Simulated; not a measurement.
# TiSi₂: an internal coordinate against the cell, part 2 of 3

Aim: map the energy of TiSi₂ (Immm, No. 71; 3 atoms in the cell) over two coordinates, and find its wells, ridges and stiffness.

DFT PBEsol, scalar-relativistic, plane waves, PAW. Earlier steps stand in the parts before.

### 4 The zero of the map

Input file input.yaml:

```yaml
crystal:
  lattice:
    - [-1.4670366439, 1.6941809679, 4.1669871775]
    - [1.4670366439, -1.6941809679, 4.1669871775]
    - [1.4670366439, 1.6941809679, -4.1669871775]
  atoms:
    - { symbol: Ti, position: [0.0, 0.0, 0.0] }
    - { symbol: Si, position: [0.3303876381, 0.3303876381, 0.0] }
    - { symbol: Si, position: [0.6696123619, 0.6696123619, 0.0] }
basis:
  ecutwfc: 520.0
kpoints:
  mp_grid: { grid: [18, 18, 18] }
hamiltonian:
  xc: pbesol
  pseudopotentials: { kind: paw, paw: { folder: soft_1 } }
scf:
  occupations: { method: gaussian, width: 0.15 }
output:
  forces: true
  stress: true
  eigenvalues: true
  write_density: true
  write_potential: true
  elf: true
  volumetric_format: npy
```

Launch:

```sh
dft run input.yaml --threads 2 --pin off --max-ram 4096MiB --backend cpu --events-out ev --progress --plain --runs-dir out
```

Standard output, cut to the lines that bear on the results:

```text
[...]
SCF converged after 7 iterations
Free energy (F): -3718.406661 eV
[...]
E sigma→0 (E₀):  -3718.398983 eV
Entropy (-TS):   -0.015356 eV (-5.119 meV/atom)
Fermi energy:    12.630692 eV
[...]
--- Forces (eV/Å), atoms counted from 1 ---
  atom   1  Ti     0.00000000     0.00000000     0.00000000
  atom   2  Si     0.00000000     0.00000000    -0.00729898
  atom   3  Si     0.00000000     0.00000000     0.00729898
[...]
--- Stress (GPa, compression-positive) ---
        0.040591       0.000000       0.000000
        0.000000      -0.000187       0.000000
        0.000000       0.000000      -0.024994
  P = ⅓ Tr σ = 0.0051 GPa (0.051 kbar)
--- Band table (eV; the first three rows and the last of 865) ---
  k-point 0: bands = ["-43.2603", "-19.7127", "-19.6910", "-19.4345", "-0.0464", "7.8007", "8.6031", "10.5221", "11.9859", "13.3612", "14.8281", "15.1074", "15.9049", "16.5924"]
[...]
```

Run time: 53 s. Hardware: 2 threads of Arm Neoverse N1, shared host; peak memory 0.81 GiB.

Axes a, b and c in the maps are those of this run's conventional cell (a, b, c = 2.934, 3.388, 8.334 Å).

Density in a lattice plane of the grid's cell (edges 2.93 and 8.33 Å, at 0.000 of the third edge), which holds Ti and Si.

Ten even steps from ' ' (0.16 e/Å³) to '@' (12.19 e/Å³):
```
++--          --
                
                
                
                
                
                
                
                
                
                
                
                
                
                
                
                
                
++--          --
@@**..      ..**
```
Columns run along the first of these edges and rows up along the second, over one cell in 8 and 20 even steps from the bottom left corner. Atoms in the plane (fractional): Ti at (0.00, 0.00), Si at (0.00, 0.33), Si at (0.00, 0.67).

ELF in the same plane.

Ten even steps from '0' (0.11) to '9' (0.74):
```
99314139
41025201
22233322
98521258
88620268
53542453
64786874
57987897
77765677
55444445
77765677
57987897
64786874
53542453
88620268
98521258
22233322
41025201
99314139
69613169
```
Columns run along the first of these edges and rows up along the second, over one cell in 8 and 20 even steps from the bottom left corner. Atoms in the plane (fractional): Ti at (0.00, 0.00), Si at (0.00, 0.33), Si at (0.00, 0.67).

Both are smooth fields of the valence electrons: close to the nuclei they are not physical.

The highest ELF values outside the cores: 0.78 beside Si, off the lines to its neighbours, 1.0 Å from Si; 0.77 on the Si–Ti line, 1.0 Å from Si.

### 5 The grid

Atoms count from 1 in the order of the input.

The energy is mapped over a free internal coordinate and the cell.

- shift of Si2 along [0 0 1], its symmetry partners moved as symmetry demands (measured in the relaxed cell): 5 values from −0.150 to 0.150 Å
- volume per atom at fixed shape: 5 values from 12.70 to 14.91 Å³

Nothing else is relaxed (all other coordinates fixed). Energies count from the relaxed crystal. Points are written as (first, second).

Below, 8 of the grid's runs; all are launched alike.

### 6 Point (−0.150 Å, 13.81 Å³)

input.yaml: that of step 4 with these lines changed.

```diff
@@ -7,4 +7,4 @@
     - { symbol: Ti, position: [0.0, 0.0, 0.0] }
-    - { symbol: Si, position: [0.3303876381, 0.3303876381, 0.0] }
-    - { symbol: Si, position: [0.6696123619, 0.6696123619, 0.0] }
+    - { symbol: Si, position: [0.3123890226, 0.3123890226, 0.0] }
+    - { symbol: Si, position: [0.6876109774, 0.6876109774, 0.0] }
 basis:
@@ -22,5 +22 @@
   eigenvalues: true
-  write_density: true
-  write_potential: true
-  elf: true
-  volumetric_format: npy
```

Launch:

```sh
dft run input.yaml --threads 2 --pin off --max-ram 4096MiB --backend cpu --events-out ev --progress --plain --runs-dir out
```

Standard output, cut to the lines that bear on the results:

```text
Warning: <dir> the record states the generating functional pbe (its physics header spells it `PBE`), which answers neither for hamiltonian.xc's functional nor for the pbesol family's — results may be inconsistent (PPs are generated against a specific XC)
[...]
Warning: RAYON_NUM_THREADS=2 ignored (pool sized by the plan → 2); use --threads N
[...]
[... 4 set-up lines as earlier in the session ...]
[...]
--- Forces (eV/Å), atoms counted from 1 ---
  atom   1  Ti     0.00000000     0.00000000     0.00000000
  atom   2  Si     0.00000000     0.00000000     1.49590535
  atom   3  Si     0.00000000     0.00000000    -1.49590535
[...]
--- Stress (GPa, compression-positive) ---
        3.265584       0.000000       0.000000
        0.000000      -1.576716       0.000000
        0.000000       0.000000       4.198268
  P = ⅓ Tr σ = 1.9624 GPa (19.624 kbar)
--- Band table (eV; the first three rows and the last of 865) ---
  k-point 0: bands = ["-43.3238", "-19.7679", "-19.7319", "-19.4989", "-0.4193", "8.4926", "8.6632", "10.0092", "12.1977", "13.0304", "14.1642", "15.2405", "16.5034", "16.5382"]
[...]
```

It took 42 s on 2 threads of Arm Neoverse N1, shared host; peak memory 0.8 GiB.

On the map this point reads 73 meV/atom.

### 7 Point (0.150 Å, 13.81 Å³)

input.yaml: that of step 6 with these lines changed.

```diff
@@ -7,4 +7,4 @@
     - { symbol: Ti, position: [0.0, 0.0, 0.0] }
-    - { symbol: Si, position: [0.3123890226, 0.3123890226, 0.0] }
-    - { symbol: Si, position: [0.6876109774, 0.6876109774, 0.0] }
+    - { symbol: Si, position: [0.3483862536, 0.3483862536, 0.0] }
+    - { symbol: Si, position: [0.6516137464, 0.6516137464, 0.0] }
 basis:
```

Launch:

```sh
dft run input.yaml --threads 2 --pin off --max-ram 4096MiB --backend cpu --events-out ev --progress --plain --runs-dir out
```

Standard output, cut to the lines that bear on the results:

```text
Warning: <dir> the record states the generating functional pbe (its physics header spells it `PBE`), which answers neither for hamiltonian.xc's functional nor for the pbesol family's — results may be inconsistent (PPs are generated against a specific XC)
[...]
Warning: RAYON_NUM_THREADS=2 ignored (pool sized by the plan → 2); use --threads N
[...]
[... 4 set-up lines as earlier in the session ...]
[...]
--- Forces (eV/Å), atoms counted from 1 ---
  atom   1  Ti     0.00000000     0.00000000    -0.00000000
  atom   2  Si     0.00000000     0.00000000    -1.52563155
  atom   3  Si     0.00000000     0.00000000     1.52563155
[...]
--- Stress (GPa, compression-positive) ---
        2.650157       0.000000       0.000000
        0.000000       6.862213       0.000000
        0.000000       0.000000       1.962057
  P = ⅓ Tr σ = 3.8248 GPa (38.248 kbar)
--- Band table (eV; the first three rows and the last of 865) ---
  k-point 0: bands = ["-43.2420", "-19.7056", "-19.7055", "-19.4318", "0.1739", "7.1915", "8.5322", "10.9424", "11.6383", "13.5762", "14.8481", "14.9956", "15.5988", "16.6012"]
[...]
```

Wall time 41 s (2 threads of Arm Neoverse N1, shared host); peak memory 0.79 GiB.

Energy on the map's scale: 75 meV/atom.

### 8 Grid point (0.075 Å, 13.81 Å³)

input.yaml: that of step 7 with these lines changed.

```diff
@@ -7,4 +7,4 @@
     - { symbol: Ti, position: [0.0, 0.0, 0.0] }
-    - { symbol: Si, position: [0.3483862536, 0.3483862536, 0.0] }
-    - { symbol: Si, position: [0.6516137464, 0.6516137464, 0.0] }
+    - { symbol: Si, position: [0.3393869458, 0.3393869458, 0.0] }
+    - { symbol: Si, position: [0.6606130542, 0.6606130542, 0.0] }
 basis:
```

Launch:

```sh
dft run input.yaml --threads 2 --pin off --max-ram 4096MiB --backend cpu --events-out ev --progress --plain --runs-dir out
```

Standard output, cut to the lines that bear on the results:

```text
[...]
SCF converged after 7 iterations
Free energy (F): -3718.350929 eV
[...]
E sigma→0 (E₀):  -3718.343578 eV
Entropy (-TS):   -0.014702 eV (-4.901 meV/atom)
Fermi energy:    12.570643 eV
[...]
--- Forces (eV/Å), atoms counted from 1 ---
  atom   1  Ti     0.00000000     0.00000000     0.00000000
  atom   2  Si     0.00000000     0.00000000    -0.73953108
  atom   3  Si     0.00000000     0.00000000     0.73953108
[...]
--- Stress (GPa, compression-positive) ---
        0.361707       0.000000       0.000000
        0.000000       3.074757       0.000000
        0.000000       0.000000      -0.029880
  P = ⅓ Tr σ = 1.1355 GPa (11.355 kbar)
--- Band table (eV; the first three rows and the last of 865) ---
  k-point 0: bands = ["-43.2425", "-19.6999", "-19.6881", "-19.4237", "0.0938", "7.4779", "8.5672", "10.7482", "11.8299", "13.4852", "14.9956", "15.2051", "15.4618", "16.6062"]
[...]
```

Run time: 34 s. Hardware: 2 threads of Arm Neoverse N1, shared host; peak memory 0.8 GiB.

Energy on the map's scale: 19 meV/atom.

### 9 Changed: dr2_threshold 1.0e-06

input.yaml: that of step 8 with these lines changed.

```diff
@@ -18,5 +18,6 @@
   occupations: { method: gaussian, width: 0.15 }
+  convergence: { dr2_threshold: 1.0e-06 }
 output:
   forces: true
+  eigenvalues: true
   stress: true
-  eigenvalues: true
```

Launch:

```sh
dft run input.yaml --threads 2 --pin off --max-ram 4096MiB --backend cpu --events-out ev --progress --plain --runs-dir out
```

Standard output, cut to the lines that bear on the results:

```text
Warning: <dir> the record states the generating functional pbe (its physics header spells it `PBE`), which answers neither for hamiltonian.xc's functional nor for the pbesol family's — results may be inconsistent (PPs are generated against a specific XC)
[...]
Warning: scf.convergence.dr2_threshold = 1e-6 eV is looser than this run's default, which is 1e-7 eV or tighter. The error in the forces grows as the threshold's square root, so leave the key out unless less accurate forces are enough
Warning: output.stress: scf.convergence.dr2_threshold = 1e-6 eV is looser than the 3e-10 eV advised for a printed stress (1e-10 eV for each atom of the cell: 3). What an SCF threshold leaves in a stress goes as its square root, and in the free energy as the threshold itself, and one [...]
Warning: RAYON_NUM_THREADS=2 ignored (pool sized by the plan → 2); use --threads N
[...]
SCF converged after 6 iterations
Free energy (F): -3718.350929 eV
[...]
E sigma→0 (E₀):  -3718.343578 eV
Entropy (-TS):   -0.014701 eV (-4.900 meV/atom)
Fermi energy:    12.570482 eV
[...]
--- Forces (eV/Å), atoms counted from 1 ---
  atom   1  Ti     0.00000000     0.00000000     0.00000000
  atom   2  Si     0.00000000     0.00000000    -0.73952556
  atom   3  Si     0.00000000     0.00000000     0.73952556
[...]
--- Stress (GPa, compression-positive) ---
        0.361110       0.000000       0.000000
        0.000000       3.074321       0.000000
        0.000000       0.000000      -0.030319
  P = ⅓ Tr σ = 1.1350 GPa (11.350 kbar)
--- Band table (eV; the first three rows and the last of 865) ---
  k-point 0: bands = ["-43.2430", "-19.7003", "-19.6886", "-19.4242", "0.0938", "7.4780", "8.5672", "10.7481", "11.8296", "13.4850", "14.9953", "15.2049", "15.4619", "16.6060"]
[...]
```

Run time: 36 s. Hardware: 2 threads of Arm Neoverse N1, shared host; peak memory 0.8 GiB.

| run | ending | energy change | pressure (GPa) | gap (eV) | force (eV/Å) | cycles | time |
| --- | --- | --- | --- | --- | --- | --- | --- |
| step 8 | converged | 0 | 1.1 | 0.00 | 0.74 | 7 | 34 s |
| variant | converged | 0.0 meV/atom | 1.1 | 0.00 | 0.74 | 6 | 36 s |

Same state: the changed convergence setting leaves the energy within 0.5 meV/atom. Cost: 6 SCF cycles against 7.

### 10 Grid point (0.000 Å, 13.26 Å³)

Input file input.yaml:

```yaml
crystal:
  lattice:
    - [-1.4472231254, 1.6712996813, 4.1107086394]
    - [1.4472231254, -1.6712996813, 4.1107086394]
    - [1.4472231254, 1.6712996813, -4.1107086394]
  atoms:
    - { symbol: Ti, position: [0.0, 0.0, 0.0] }
    - { symbol: Si, position: [0.3303876381, 0.3303876381, 0.0] }
    - { symbol: Si, position: [0.6696123619, 0.6696123619, 0.0] }
basis:
  ecutwfc: 520.0
kpoints:
  mp_grid: { grid: [18, 18, 18] }
hamiltonian:
  xc: pbesol
  pseudopotentials: { kind: paw, paw: { folder: soft_1 } }
scf:
  occupations: { method: gaussian, width: 0.15 }
output:
  forces: true
  stress: true
  eigenvalues: true
  write_density: true
  write_potential: true
  elf: true
  volumetric_format: npy
```

Launch:

```sh
dft run input.yaml --threads 2 --pin off --max-ram 4096MiB --backend cpu --events-out ev --progress --plain --runs-dir out
```

Standard output, cut to the lines that bear on the results:

```text
[...]
SCF converged after 7 iterations
Free energy (F): -3718.373490 eV
[...]
E sigma→0 (E₀):  -3718.366160 eV
Entropy (-TS):   -0.014660 eV (-4.887 meV/atom)
Fermi energy:    13.244075 eV
[...]
--- Forces (eV/Å), atoms counted from 1 ---
  atom   1  Ti     0.00000000     0.00000000     0.00000000
  atom   2  Si     0.00000000     0.00000000    -0.03391354
  atom   3  Si     0.00000000     0.00000000     0.03391354
[...]
--- Stress (GPa, compression-positive) ---
        6.108673       0.000000       0.000000
        0.000000       6.883683       0.000000
        0.000000       0.000000       6.949935
  P = ⅓ Tr σ = 6.6474 GPa (66.474 kbar)
--- Band table (eV; the first three rows and the last of 865) ---
  k-point 0: bands = ["-42.5128", "-18.9845", "-18.9551", "-18.6772", "0.2913", "8.2472", "9.2638", "11.0641", "12.5379", "14.0162", "15.5160", "15.8449", "16.6721", "17.4251"]
[...]
```

Run time: 52 s. Hardware: 2 threads of Arm Neoverse N1, shared host; peak memory 0.79 GiB.

The maps below are laid out on this run's own conventional cell (a, b, c = 2.894, 3.343, 8.221 Å).

Density in a lattice plane of the grid's cell (edges 2.89 and 8.22 Å, at 0.000 of the third edge), which holds Ti and Si.

Ten even steps from ' ' (0.16 e/Å³) to '@' (12.20 e/Å³):
```
++--          --
                
                
                
                
                
                
                
                
                
                
                
                
                
                
                
                
                
++--          --
@@**..      ..**
```
Columns run along the first of these edges and rows up along the second, over one cell in 8 and 20 even steps from the bottom left corner. Atoms in the plane (fractional): Ti at (0.00, 0.00), Si at (0.00, 0.33), Si at (0.00, 0.67).

ELF in the same plane.

Values, 12 rows by 6 columns:
```
0.59 0.32 0.17 0.44 0.17 0.32
0.46 0.40 0.31 0.29 0.31 0.40
0.61 0.58 0.35 0.17 0.35 0.58
0.59 0.37 0.58 0.45 0.58 0.37
0.51 0.63 0.65 0.56 0.65 0.63
0.47 0.43 0.38 0.37 0.38 0.43
0.51 0.63 0.65 0.56 0.65 0.63
0.59 0.37 0.58 0.45 0.58 0.37
0.61 0.58 0.35 0.17 0.35 0.58
0.46 0.40 0.31 0.29 0.31 0.40
0.59 0.32 0.17 0.44 0.17 0.32
0.53 0.72 0.25 0.35 0.25 0.72
```
Columns run along the first of these edges and rows up along the second, over one cell in 6 and 12 even steps from the bottom left corner. Atoms in the plane (fractional): Ti at (0.00, 0.00), Si at (0.00, 0.33), Si at (0.00, 0.67).

Both are smooth fields of the valence electrons: close to the nuclei they are not physical.

The highest ELF values outside the cores: 0.78 beside Si, off the lines to its neighbours, 1.0 Å from Si; 0.76 on the Si–Ti line, 1.0 Å from Si.

On the map this point reads 11 meV/atom.

### 11 Point (−0.150 Å, 13.26 Å³)

input.yaml: that of step 10 with these lines changed.

```diff
@@ -7,4 +7,4 @@
     - { symbol: Ti, position: [0.0, 0.0, 0.0] }
-    - { symbol: Si, position: [0.3303876381, 0.3303876381, 0.0] }
-    - { symbol: Si, position: [0.6696123619, 0.6696123619, 0.0] }
+    - { symbol: Si, position: [0.3123890226, 0.3123890226, 0.0] }
+    - { symbol: Si, position: [0.6876109774, 0.6876109774, 0.0] }
 basis:
```

Launch:

```sh
dft run input.yaml --threads 2 --pin off --max-ram 4096MiB --backend cpu --events-out ev --progress --plain --runs-dir out
```

Standard output, cut to the lines that bear on the results:

```text
Warning: <dir> the record states the generating functional pbe (its physics header spells it `PBE`), which answers neither for hamiltonian.xc's functional nor for the pbesol family's — results may be inconsistent (PPs are generated against a specific XC)
[...]
Warning: RAYON_NUM_THREADS=2 ignored (pool sized by the plan → 2); use --threads N
[...]
[... 4 set-up lines as earlier in the session ...]
[...]
--- Forces (eV/Å), atoms counted from 1 ---
  atom   1  Ti     0.00000000     0.00000000     0.00000000
  atom   2  Si     0.00000000     0.00000000     1.68556897
  atom   3  Si     0.00000000     0.00000000    -1.68556897
[...]
--- Stress (GPa, compression-positive) ---
        9.410876       0.000000       0.000000
        0.000000       5.374988       0.000000
        0.000000       0.000000      11.890382
  P = ⅓ Tr σ = 8.8921 GPa (88.921 kbar)
--- Band table (eV; the first three rows and the last of 865) ---
  k-point 0: bands = ["-42.5825", "-19.0498", "-18.9968", "-18.7454", "-0.0898", "8.9581", "9.2835", "10.5414", "12.7634", "13.6745", "14.8500", "15.9862", "17.3191", "17.3540"]
[...]
```

Wall time 52 s (2 threads of Arm Neoverse N1, shared host); peak memory 0.79 GiB.

The maps below are laid out on this run's own conventional cell (a, b, c = 2.894, 3.343, 8.221 Å).

Density in a lattice plane of the grid's cell (edges 2.89 and 8.22 Å, at 0.000 of the third edge), which holds Ti and Si.

Ten even steps from '0' (0.15 e/Å³) to '9' (12.19 e/Å³):
```
53000003
00000000
00000000
00000000
00000000
00000000
00000000
00000000
00000000
00000000
00000000
00000000
00000000
00000000
00000000
00000000
00000000
00000000
53000003
96100016
```
Columns run along the first of these edges and rows up along the second, over one cell in 8 and 20 even steps from the bottom left corner. Atoms in the plane (fractional): Ti at (0.00, 0.00), Si at (0.00, 0.31), Si at (0.00, 0.69).

ELF in the same plane.

Ten even steps from '0' (0.12) to '9' (0.73):
```
99414149
42024202
33333333
99621269
55531355
63442443
44775774
78976798
77655567
44334334
77655567
78976798
44775774
63442443
55531355
99621269
33333333
42024202
99414149
69713179
```
Columns run along the first of these edges and rows up along the second, over one cell in 8 and 20 even steps from the bottom left corner. Atoms in the plane (fractional): Ti at (0.00, 0.00), Si at (0.00, 0.31), Si at (0.00, 0.69).

Both are smooth fields of the valence electrons: close to the nuclei they are not physical.

Maxima of ELF outside the ion cores: 0.75 beside Si, off the lines to its neighbours, 0.9 Å from Si; 0.74 on the Si–Ti line, 0.9 Å from Si.

Energy on the map's scale: 92 meV/atom.

(Part 2 of 3 ends here.)
